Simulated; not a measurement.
## Y3GaC, space group Pm-3m: a charge-density difference against the sublattices, step by step

Program: the DFT code, driven from Python.

Run as a notebook:

```python
import dft as az
import numpy as np
```

```python
SMEARING_WIDTH = 0.3
TOLERANCE = 1e-06
MAX_SCF = 80
CUTOFF_EV = 460
MESH = (5, 5, 5)
```

```python
VECTORS = np.array([
    [4.854286, 0.0, 0.0],
    [0.0, 4.854286, 0.0],
    [0.0, 0.0, 4.854286],
])
SITES = [
    ('Y', [0.5, 0.0, 0.5]),
    ('Y', [0.5, 0.5, 0.0]),
    ('Y', [0.0, 0.5, 0.5]),
    ('Ga', [0.0, 0.0, 0.0]),
    ('C', [0.5, 0.5, 0.5]),
]
```

```python
def on_lattice(cell):
    crystal = az.Crystal(lattice=az.Lattice.of(cell))
    for symbol, position in SITES:
        crystal = crystal.atom(symbol, position)
    return crystal
```

```python
def solve(crystal):
    return (
        crystal.calculation()
        .functional(az.Functional.PBESOL)
        .occupations(az.OccupationsMethod.COLD, width=SMEARING_WIDTH)
        .eigensolver('auto')
        .scf(tolerance=TOLERANCE, max_iterations=MAX_SCF)
        .basis(CUTOFF_EV, grid_basis='typed')
        .kpoints(*MESH)
        .density()
        .run(threads=1)
    )
```

```python
whole = solve(on_lattice(VECTORS))
difference = whole.density().channels[0].density_e_per_ang3.copy()
binding = whole.report['free_energy_ev']
for element in ['Y', 'Ga', 'C']:
    part = az.Crystal(lattice=az.Lattice.of(VECTORS))
    for symbol, position in SITES:
        if symbol == element:
            part = part.atom(symbol, position)
    alone = solve(part)
    difference -= alone.density().channels[0].density_e_per_ang3
    binding -= alone.report['free_energy_ev']
    print(f'{element} sublattice: {alone.report["n_electrons"]:g} electrons, {alone.report["n_iterations"]} iterations')
```

    Y sublattice: 33 electrons, 6 iterations
    Ga sublattice: 13 electrons, 6 iterations
    C sublattice: 4 electrons, 5 iterations

```python
voxel = abs(np.linalg.det(VECTORS)) / difference.size
print(f'energy of the crystal less its unpolarised sublattices: {binding / len(SITES):.4f} eV/atom')
print(f'net charge of the difference {difference.sum() * voxel:.5f} e, charge moved {0.5 * np.abs(difference).sum() * voxel:.3f} e')
print(f'extremes {difference.min():.4f} and {difference.max():.4f} e/A^3')
for (symbol, position) in SITES:
    index = tuple(int(round(p * n)) % n for p, n in zip(position, difference.shape))
    print(f'  change of the pseudo-density at the grid point nearest {symbol}: {difference[index]:+.4f} e/A^3')
```

    energy of the crystal less its unpolarised sublattices: -3.2952 eV/atom
    net charge of the difference -0.00000 e, charge moved 1.139 e
    extremes -0.0806 and 0.4047 e/A^3
      change of the pseudo-density at the grid point nearest Y: -0.0626 e/A^3
      change of the pseudo-density at the grid point nearest Y: -0.0626 e/A^3
      change of the pseudo-density at the grid point nearest Y: -0.0626 e/A^3
      change of the pseudo-density at the grid point nearest Ga: +0.4047 e/A^3
      change of the pseudo-density at the grid point nearest C: +0.1759 e/A^3

Caveats:
- The settings weren't tested for convergence.
- No spin polarisation was allowed.
- The mesh is modest for a metal, so energies can be off by several to tens of meV an atom and pressures by half a GPa or more; differences at equal mesh fare better.
- Grid values close to the nuclei reflect the PAW or pseudopotential construction, not the all-electron fields.
- The structure comes from a database of computed cells and needn't be a stable or known phase.
- Charge moved counts every rearrangement, bonding and polarisation too, and is no transfer between atoms; the bare sublattices are artificial references. Values near the nuclei depend on the potentials.
- Hardware and time: 3.6 s on 1 thread of AMD EPYC 7B13 (Zen 3), on a shared host, peak memory 0.46 GiB.

(Lines on the test bed's own set-up are left out of the output.)
